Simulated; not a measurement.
Molecular dynamics of Na3Ta4Ge4O20

The input (input.yaml):

```yaml
crystal:
  lattice:
    - [0.317089, 4.50258, 6.80196]
    - [0.317089, -4.50258, 6.80196]
    - [6.91143, 0.0, 0.0]
  atoms:
    - { symbol: Na, position: [0.1753239, 0.52474828, 0.13769386] }
    - { symbol: Na, position: [0.3420293, 0.96191361, 0.32994544] }
    - { symbol: Ta, position: [-0.0020925, 0.01189054, -0.00942182] }
    - { symbol: Ta, position: [0.24980868, 0.24510911, 0.73189824] }
    - { symbol: Ge, position: [0.93949449, 0.30523829, 0.37146009] }
    - { symbol: Ge, position: [0.54395366, 0.20957913, 0.11576933] }
    - { symbol: O, position: [0.94175722, 0.80930348, 0.10697291] }
    - { symbol: O, position: [0.58489016, 0.66830375, 0.40060286] }
    - { symbol: O, position: [0.13763387, 0.27699128, 0.48157579] }
    - { symbol: O, position: [0.99152918, 0.09868709, 0.263107] }
    - { symbol: O, position: [0.36342639, 0.20150595, -0.01768079] }
    - { symbol: O, position: [0.49444077, 0.40250713, 0.23687288] }
    - { symbol: O, position: [0.76777439, 0.3389603, 0.55176523] }
    - { symbol: O, position: [0.92562258, 0.49989278, 0.22986401] }
    - { symbol: O, position: [0.73956415, 0.17004923, 0.96806174] }
    - { symbol: O, position: [0.59585299, 0.00349456, 0.27402102] }
    - { symbol: Na, position: [0.78419488, 0.41254373, 0.91568182] }
    - { symbol: Ta, position: [0.51895863, 0.4827958, 0.52966902] }
    - { symbol: Ta, position: [0.74594585, 0.75629088, 0.25493793] }
    - { symbol: Ge, position: [0.42121468, 0.80782928, 0.87181813] }
    - { symbol: Ge, position: [0.05957086, 0.70635738, 0.62252185] }
    - { symbol: O, position: [0.45117624, 0.28309096, 0.61684778] }
    - { symbol: O, position: [0.04574469, 0.2138788, 0.87475805] }
    - { symbol: O, position: [0.60228666, 0.74603075, 1.01848741] }
    - { symbol: O, position: [0.48899476, 0.59212021, 0.76814908] }
    - { symbol: O, position: [0.86427967, 0.79099804, 0.47378208] }
    - { symbol: O, position: [0.01324937, 0.89167771, 0.75818228] }
    - { symbol: O, position: [0.25351819, 0.87481465, 0.03470204] }
    - { symbol: O, position: [0.38391696, 0.97590511, 0.68430516] }
    - { symbol: O, position: [0.25312144, 0.62580718, 0.47513601] }
    - { symbol: O, position: [0.12437146, 0.51581702, 0.79208649] }
basis:
  ecutwfc: 420.0
kpoints:
  mp_grid: { grid: [2, 2, 2] }
hamiltonian:
  xc: pbe
scf:
  occupations: { method: fermi_dirac, width: 0.05 }
  lower_state_search: "off"
md:
  timestep: 1
  n_steps: 320
  ensemble: nve
  temperature: 1120.0
  initial_velocities: maxwell_boltzmann
  seed: 532844
```

Command:

```bash
$ dft run input.yaml --threads 4 --pin off --max-ram 10240MiB --backend cpu --events-out ev --progress --plain --runs-dir out
```

It goes on from the last frame of an earlier run, with new velocities.

Output, in part (step lines):

```
md step     0: t =     0.00 fs  T =  1120.0 K  F+E_penalty+E_count = -72733.07705176 eV  E_kin = 4.343136 eV  conserved = -72728.73391580 eV  (17 SCF iters)
md step     1: t =     1.00 fs  T =  1110.7 K  F+E_penalty+E_count = -72733.04090257 eV  E_kin = 4.307120 eV  conserved = -72728.73378242 eV  (12 SCF iters)
md step     2: t =     2.00 fs  T =  1095.6 K  F+E_penalty+E_count = -72732.98219836 eV  E_kin = 4.248635 eV  conserved = -72728.73356319 eV  (13 SCF iters)
md step     3: t =     3.00 fs  T =  1075.7 K  F+E_penalty+E_count = -72732.90450897 eV  E_kin = 4.171251 eV  conserved = -72728.73325762 eV  (14 SCF iters)
md step     4: t =     4.00 fs  T =  1052.1 K  F+E_penalty+E_count = -72732.81279888 eV  E_kin = 4.079925 eV  conserved = -72728.73287359 eV  (15 SCF iters)
md step     5: t =     5.00 fs  T =  1026.6 K  F+E_penalty+E_count = -72732.71327232 eV  E_kin = 3.980841 eV  conserved = -72728.73243102 eV  (6 SCF iters)
md step     6: t =     6.00 fs  T =  1000.8 K  F+E_penalty+E_count = -72732.61303159 eV  E_kin = 3.881071 eV  conserved = -72728.73196090 eV  (5 SCF iters)
md step     7: t =     7.00 fs  T =   976.9 K  F+E_penalty+E_count = -72732.51955241 eV  E_kin = 3.788047 eV  conserved = -72728.73150580 eV  (6 SCF iters)
[... lines left out ...]
md step   320: t =   320.00 fs  T =   841.5 K  F+E_penalty+E_count = -72731.99485690 eV  E_kin = 3.263228 eV  conserved = -72728.73162895 eV  (13 SCF iters)
```

The steps, from the saved trajectory:

| time (fs) | T (K) | potential energy less start (eV) | conserved less start (meV/atom) |
| --- | --- | --- | --- |
| 0 | 1120 | 0.000 | 0.00 |
| 10 | 932 | 0.731 | 0.10 |
| 20 | 1028 | 0.356 | 0.00 |
| 30 | 839 | 1.094 | 0.11 |
| 40 | 986 | 0.520 | 0.00 |
| 50 | 836 | 1.103 | 0.09 |
| 60 | 879 | 0.936 | 0.02 |
| 70 | 856 | 1.028 | 0.09 |
| 80 | 1028 | 0.358 | 0.01 |
| 90 | 938 | 0.709 | 0.07 |
| 100 | 938 | 0.709 | 0.04 |
| 110 | 794 | 1.266 | 0.05 |
| 120 | 721 | 1.550 | 0.08 |
| 130 | 967 | 0.594 | 0.03 |
| 140 | 1033 | 0.339 | 0.06 |
| 150 | 1018 | 0.396 | 0.03 |
| 160 | 831 | 1.123 | 0.09 |
| 170 | 860 | 1.009 | 0.04 |
| 180 | 859 | 1.015 | 0.06 |
| 190 | 857 | 1.022 | 0.06 |
| 200 | 845 | 1.070 | 0.06 |
| 210 | 863 | 0.998 | 0.05 |
| 220 | 908 | 0.823 | 0.07 |
| 230 | 1020 | 0.386 | 0.00 |
| 240 | 865 | 0.991 | 0.10 |
| 250 | 1065 | 0.215 | 0.03 |
| 260 | 1145 | -0.097 | 0.02 |
| 270 | 959 | 0.624 | 0.05 |
| 280 | 694 | 1.653 | 0.06 |
| 290 | 658 | 1.793 | 0.09 |
| 300 | 902 | 0.847 | 0.00 |
| 310 | 884 | 0.916 | 0.06 |
| 320 | 842 | 1.082 | 0.07 |

All steps were run. The conserved energy stayed within 0.12 meV per atom of its start (net change 0.074 meV per atom), so the integration is sound. A run of 0.32 ps of so small a system gives no equilibrium averages. Limits of this set-up: coarse k mesh, odd electron count without spin, no spin, though dangling bonds at a vacancy may carry it, a small cell, in which the defect meets its images, a typed lattice constant that wasn't relaxed here.

Mean squared displacements from the first frame to the last, about the centre of mass: Na 0.18 Å², Ta 0.02 Å², Ge 0.03 Å², O 0.07 Å².

Last frame:

```xyz
31
Lattice="0.3171 4.5026 6.8020 0.3171 -4.5026 6.8020 6.9114 0.0000 0.0000" Properties=species:S:1:pos:R:3
Na 1.244 -1.558 4.752
Na 2.680 -3.345 8.912
Ta -0.056 -0.064 0.167
Ta 5.185 0.014 3.364
Ge 3.160 2.859 8.438
Ge 0.958 1.625 4.996
O 1.199 0.550 11.869
O 3.039 -0.345 8.498
O 3.452 -0.586 2.961
O 2.114 3.995 7.620
O 0.235 0.543 3.737
O 2.066 0.718 6.012
O 4.312 1.878 7.482
O 2.184 1.768 9.518
O 7.010 2.706 5.960
O 1.970 2.587 3.995
Na 6.781 1.217 8.138
Ta 3.786 0.103 6.770
Ta 2.307 0.004 10.349
Ge 6.547 -1.644 8.283
Ge 4.626 -2.768 5.190
O 4.387 0.634 4.921
O 6.194 -0.813 1.821
O 7.319 -0.660 9.430
O 5.737 -0.406 7.095
O 3.989 0.697 10.998
O 5.266 -3.988 6.357
O 0.488 -2.743 7.191
O 5.358 -2.840 9.129
O 3.411 -1.764 6.239
O 5.670 -1.750 4.243
```

Run time: 26 min on 4 threads of Intel(R) Xeon(R) Platinum 8488C (Sapphire Rapids) (shared host), peak memory 2.1 GiB.
